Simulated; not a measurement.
# AgB2 (P6/mmm): notebook, part 2 of 2

The steps go on from the part before.

## 5. Single point, HSE06 form with a typed share of exact exchange

input.yaml reads:

```yaml
crystal:
  lattice:
    - [3.0, 0.0, 0.0]
    - [-1.5, 2.5980762114, 0.0]
    - [0.0, 0.0, 3.24]
  atoms:
    - { symbol: Ag, position: [0.0, 0.0, 0.0] }
    - { symbol: B, position: [0.6666666667, 0.3333333333, 0.5] }
    - { symbol: B, position: [0.3333333333, 0.6666666667, 0.5] }
hamiltonian:
  xc: { exchange: pbe, correlation: pbe, exx: { coeff: 0.25, omega: 0.3 } }
  pseudopotentials: { kind: paw }
kpoints:
  mp_grid: { grid: [5, 5, 4] }
scf:
  occupations: { method: fermi_dirac, width: 0.05 }
output:
  forces: true
  stress: true
  eigenvalues: true
```

Potentials or basis: built-in PAW.

Started as:

```bash
dft run input.yaml --threads 2 --pin off --max-ram 5632MiB --backend cpu --events-out ev --progress --plain --runs-dir out
```

Log:

```text
Warning: output.stress: scf.convergence.dr2_threshold = 1e-7 eV (the SCF's general default) is looser than the 3e-10 eV advised for a printed stress (1e-10 eV for each atom of the cell: 3). What an SCF threshold leaves in a stress goes as its square root, and in the free energy as the threshold itself, and one threshold admits the most on a small cell: of the crystals measured, under no hybrid functional and no lock of the moments, on runs that ended without the residual-converged pass, on stresses that held no estimate of that error, the worst erred by over 100 MPa in a component at 1e-7 eV an atom and by under 5 at 1e-10. Set scf.convergence.dr2_threshold to 3e-10 eV or tighter. The threshold is an SCF's pass mark: one that does not reach it within its budget of iterations ends unconverged, or closes short of it on a stop that the run arms, and scf.convergence.dr2_threshold's page says what that costs each kind of run
Warning: output.stress: scf.exx.energy_threshold = 1e-6 eV is looser than the 3e-8 eV advised for a stress under a hybrid functional (1e-8 eV for each atom of the cell: 3). Every SCF of the exchange loop can meet its threshold on dr2 while the loop round them stops early: no threshold on dr2 bounds what that leaves in the stress. Set scf.exx.energy_threshold to 3e-8 eV or tighter. The threshold is the loop's pass mark: a loop that does not reach it within its budget of cycles ends unconverged, and scf.exx.energy_threshold's page has the law
Warning: RAYON_NUM_THREADS=2 ignored (pool sized by the plan → 2); use --threads N
Engine: dft, aarch64-unknown-linux-gnu
Pseudopotentials: kind: paw
Pseudopotential: Ag, paw, valence charge 19, recommended cutoff 420 eV (normal), Ag.paw
Pseudopotential: B, paw, valence charge 3, recommended cutoff 420 eV (normal), B.paw
Functional definition: unnamed
  parameter a_1 = 0.25
  parameter omega_1 = 0.3/angstrom
  exchange = pbe_x + (-a_1)*pbe_x_sr(omega_1) + a_1*exact_x_sr(omega_1)
  correlation = pbe_c
Crystal: 3 atoms, lattice volume = 25.253 Å³
Basis set: ecut = 420 eV, 491 PW (Γ), exchange–correlation on 48×48×48 points (8 copies of the dense FFT grid, shifted against one another)
Bands: 17, of which v1, the nominal top of the filled ones, is band 13 counted from 1 (12 counted from 0)
Symmetry: 24 space group operations
Space group: P6/mmm (ITA 191), of the structure as read, at distance tolerance 2.9e-5 Å
k-points: 15 of 100
Non-local potential: Ag, projectors of the file, l = 0: 3, l = 1: 2, l = 2: 2, l = 3: 1
Non-local potential: B, projectors of the file, l = 0: 2, l = 1: 2, l = 2: 1
PAW form: soft (Blöchl's): semilocal exchange-correlation on the pseudo side does not see the compensation charge
PAW frozen core: Ag, regenerated for the run's functional, and the local potential with it (the file was generated under x = pbe(κ = 0.804, μ = 0.2195149727645171), c = pbe(β = 0.06672455060314922))
PAW frozen core: B, regenerated for the run's functional, and the local potential with it (the file was generated under x = pbe(κ = 0.804, μ = 0.2195149727645171), c = pbe(β = 0.06672455060314922))
PAW one-centre angular grid: Ag, 590 points (default); XC on 96 Gauss nodes
PAW one-centre angular grid: B, 110 points (default); XC on 64 Gauss nodes
Initial density: superposition of atomic densities (neutral atoms: chi_scale 0, normalization atom), corrected by the library's trained network
Initial wavefunctions: pseudopotential atomic-orbital guess
Functional: x = pbe(κ = 0.804, μ = 0.2195149727645171), c = pbe(β = 0.06672455060314922), warm-up for x = pbe(κ = 0.804, μ = 0.2195149727645171) + 0.25 (exact − pbe) at short range (hse, ω = 0.3 Å⁻¹), c = pbe(β = 0.06672455060314922)
SCF iter   1: F=—  HF=-7899.574913 eV  |F-HF|=—  |Δ(HF+E_count)|=         —  Δρ=5.49e-3  dr2=6.71e-3  ethr=1.77e-3  ⟨swp⟩=5.8  Hψ=1015  notcnv=0
preconditioner: auto → none  [insulator: Δε(μ)=0.265 eV  Ē_g=12.745 eV  σ=0.050 eV  W_gap=0.84  n_scr=8 (ndim 8)  ℏωp=30.5 eV  f_vac=0.000  D(μ)=0.87/eV (n_scr^D=8)]
SCF iter   2: F=—  HF=-7899.573131 eV  |F-HF|=—  |Δ(HF+E_count)|=   1.78e-3  Δρ=2.26e-3  dr2=1.13e-3  ethr=2.68e-5  ⟨swp⟩=2.9  Hψ=491  notcnv=0
iter 3 solved again at ethr=1.12e-7 eV; its pass at ethr=4.52e-6 eV (dr2=2.79e-5 eV) is discarded
SCF iter   3: F=—  HF=-7899.572897 eV  |F-HF|=—  |Δ(HF+E_count)|=   2.34e-4  Δρ=4.64e-4  dr2=2.63e-5  ethr=1.12e-7  ⟨swp⟩=2.7  Hψ=1002  notcnv=0
SCF iter   4: F=—  HF=-7899.572891 eV  |F-HF|=—  |Δ(HF+E_count)|=   5.96e-6  Δρ=1.01e-4  dr2=7.25e-7  ethr=1.05e-7  ⟨swp⟩=3.0  Hψ=567  notcnv=0
SCF iter   5: F=—  HF=-7899.572892 eV  |F-HF|=—  |Δ(HF+E_count)|=   5.31e-7  Δρ=1.11e-5  dr2=6.72e-9  ethr=2.90e-9  ⟨swp⟩=2.6  Hψ=457  notcnv=0
SCF iter   6: F=-7899.572892 eV  HF=-7899.572892 eV  |F-HF|=4.27e-11  |Δ(HF+E_count)|=   1.08e-8  Δρ=1.68e-6  dr2=2.91e-10  ethr=2.69e-11  ⟨swp⟩=3.1  Hψ=578  notcnv=0
[... 13 lines left out ...]
SCF iter   5: F=—  HF=-7902.881701 eV  |F-HF|=—  |Δ(HF+E_count)|=   9.59e-5  Δρ=1.12e-4  dr2=1.61e-5  ethr=1.02e-6  ⟨swp⟩=3.0  Hψ=497  notcnv=0
SCF iter   6: F=—  HF=-7902.881760 eV  |F-HF|=—  |Δ(HF+E_count)|=   5.95e-5  Δρ=1.86e-4  dr2=1.06e-5  ethr=9.12e-9  ⟨swp⟩=3.7  Hψ=734  notcnv=0
SCF iter   7: F=-7902.881757 eV  HF=-7902.881757 eV  |F-HF|=8.93e-9  |Δ(HF+E_count)|=   3.37e-6  Δρ=1.30e-5  dr2=1.27e-6  ethr=9.12e-9  ⟨swp⟩=3.0  Hψ=541  notcnv=0
SCF 2 stopped early in 7 iterations: F = -7902.881757 eV  dr2 = 1.27e-6
hybrid outer 1: dexx = +4.586e-3 eV, tail = 1.07e-5 eV
Exchange kernel: α = 0.2500, screened, ω = 0.3000 Å⁻¹, Wigner–Seitz truncation, v(0) = 501.8387 eV·Å³, q-mesh 5×5×4, nearest image of the exchange supercell L = 12.96 Å, pair-density grid 15×15×15, without the augmentation charges, whose exchange is taken in its separable form by FFT convolution over the k-point mesh (sized by the pseudopotential files, 18×18×24 at the most), smooth part of the exact exchange by density-matrix convolution
Frozen-core exchange: fock
SCF iter   1: F=—  HF=-7902.881779 eV  |F-HF|=—  |Δ(HF+E_count)|=         —  Δρ=4.77e-5  dr2=2.61e-7  ethr=2.13e-7  ⟨swp⟩=3.6  Hψ=630  notcnv=0
preconditioner: auto → none  [insulator: Δε(μ)=0.117 eV  Ē_g=14.361 eV  σ=0.050 eV  W_gap=0.52  n_scr=8 (ndim 8)  ℏωp=30.5 eV  f_vac=0.000  D(μ)=1.36/eV (n_scr^D=20)]
SCF iter   2: F=—  HF=-7902.881779 eV  |F-HF|=—  |Δ(HF+E_count)|=   4.42e-8  Δρ=1.64e-5  dr2=3.87e-8  ethr=9.19e-10  ⟨swp⟩=3.0  Hψ=541  notcnv=0
SCF iter   3: F=-7902.881779 eV  HF=-7902.881779 eV  |F-HF|=7.04e-9  |Δ(HF+E_count)|=   1.00e-7  Δρ=5.65e-6  dr2=1.08e-8  ethr=6.04e-11  ⟨swp⟩=3.2  Hψ=650  notcnv=0
SCF 3 converged in 3 iterations: F = -7902.881779 eV  dr2 = 1.08e-8
  Residual-converged pass: ⟨swp⟩=2.0  Hψ=425  notcnv=0  max |occ|·‖R‖ = 2.0e-6 eV (tolerance 2.4e-6 eV)  dr2=1.08e-8  dr2_onsite=3.27e-10  max |Δocc| = 2.9e-12
hybrid outer 2: dexx = +1.859e-7 eV, tail = 3.01e-8 eV, Δε = 9.79e-4 eV (about 5.26e-5 eV left of the loop's levels)
hybrid SCF converged: 2 outer / 10 inner (+6 warm-up), last move |dexx| = 1.86e-7 eV, tail = 3.01e-8 eV
Stability not checked: this state was not tested for a lower state beside it, because the functional holds exact exchange (a hybrid, or Hartree-Fock), whose exchange loop this test does not read (fock_operator; see scf.lower_state_search)
Free energy (F): -7902.881779 eV
Frozen-core exchange: fock
Harris-Foulkes:  -7902.881779 eV  (|F-HF|=7.04e-9)
Internal energy: -7902.871324 eV  (E = F + TS)
E sigma→0 (E₀):  -7902.876551 eV
Entropy (-TS):   -0.010455 eV (-3.485 meV/atom)
Fermi energy:    18.109810 eV
--- Per-component energies (eV) ---
  E_band       = -212.579446
  E_kinetic    = 634.265859
  E_local      = -2350.131179  (includes V_loc(G=0)·N_el)
  E_nonlocal   = 105.379747
  E_hartree    = 1093.778422
  E_xc         = -206.376095
  E_vxc        = -254.920689  (∫ρ·V_xc dr)
  E_exx        = -86.607020  (= α·E_x^exact, valence–valence)
  E_paw        = -4022.979230  (= ΣΔE_a)
  E_vpaw       = -361.517649  (= ΣTr[D̂ρ^β])
  E_aug_tail   = 0.000328  (compensation charges beyond the density's cutoff)
  E_ewald      = -3069.599408
  E_core_change = -0.602748  (= ΣΔE_core)
  E_smearing   = -0.010455  (= −TS)
  E_closure    = -0.000000  (closes the sum)
  Σ components = -7902.881779   (vs F -7902.881779, Δ=0.00e0)
--- Forces (eV/Å), atoms counted from 1 ---
  atom   1  Ag     0.00000000    -0.00000000     0.00000000
  atom   2  B      0.00000000     0.00000000     0.00000000
  atom   3  B      0.00000000    -0.00000000     0.00000000
  max |Σ_I F_I| component: 3.70e-17 eV/Å
--- Stress (GPa, compression-positive) ---
       39.102403      -0.000000       0.000000
       -0.000000      39.102403       0.000000
        0.000000       0.000000      77.667806
  P = ⅓ Tr σ = 51.9575 GPa (519.575 kbar)
--- Band table (eV; the first three rows and the last of 15) ---
  k-point 0: bands = ["-79.4898", "-41.6455", "-41.6455", "-41.6285", "2.3558", "10.0969", "10.6774", "10.6774", "12.3240", "12.3240", "14.8937", "19.2736", "19.2736", "24.5280", "24.5280", "24.6682", "26.2577"]
  k-point 1: bands = ["-79.4892", "-41.6439", "-41.6439", "-41.6424", "3.2078", "9.4743", "10.9658", "10.9658", "11.9224", "11.9224", "13.2294", "18.5905", "18.5905", "26.0906", "26.1302", "26.1302", "28.3478"]
  k-point 2: bands = ["-79.4886", "-41.6562", "-41.6424", "-41.6424", "4.6410", "7.7737", "11.2988", "11.2988", "11.5658", "11.5658", "12.6179", "17.8896", "17.8896", "25.9339", "28.2479", "28.2479", "29.6245"]
  k-point 14: bands = ["-79.4804", "-41.7283", "-41.6884", "-41.6413", "6.4712", "8.1263", "10.0313", "11.0553", "11.3980", "12.7277", "15.9618", "16.4193", "16.9867", "19.4225", "23.7592", "27.4229", "32.6564"]
```

Run time: 6.3 s. Hardware: 2 threads of Arm Neoverse V2, shared host; peak memory 0.62 GiB.

What came out:

* Free energy: -7902.8818 eV
* Pressure: 52.0 GPa
* Band gap on the k mesh: none (metal or under the smearing width)

Caveat: the k mesh is coarse (spacing up to 0.48 Å⁻¹), so the values aren't converged, least of all with exact exchange; the pressure on the cell as given is tens of GPa; the PAW data sets come from PBE, with cores solved anew for the run's functional, which leaves a small shift of forces and pressure; the thresholds are loose for stress.

## 6. Summary

```csv
screening (1/Å),gap on the mesh (eV),pressure (GPa)
0.1,none,51.7
0.15,none,51.5
0.2,none,51.6
0.3,none,52.0
```

Alike in all rows: task single point; level HSE06 form with a typed share of exact exchange; potentials or basis built-in PAW; no spin polarisation; cell as given; k mesh 5 × 5 × 4; cutoff (eV) 420; smearing fermi-dirac 0.05 eV; the mesh is coarse, so values aren't converged.

Caveats: all runs use coarse meshes; the pressure on the cell as given is tens of GPa; the PAW data sets come from PBE, with cores solved anew for the run's functional, which leaves a small shift of forces and pressure; the thresholds are loose for stress.

Total energies depend on the potentials used, so only differences within one code and one set of settings carry meaning.
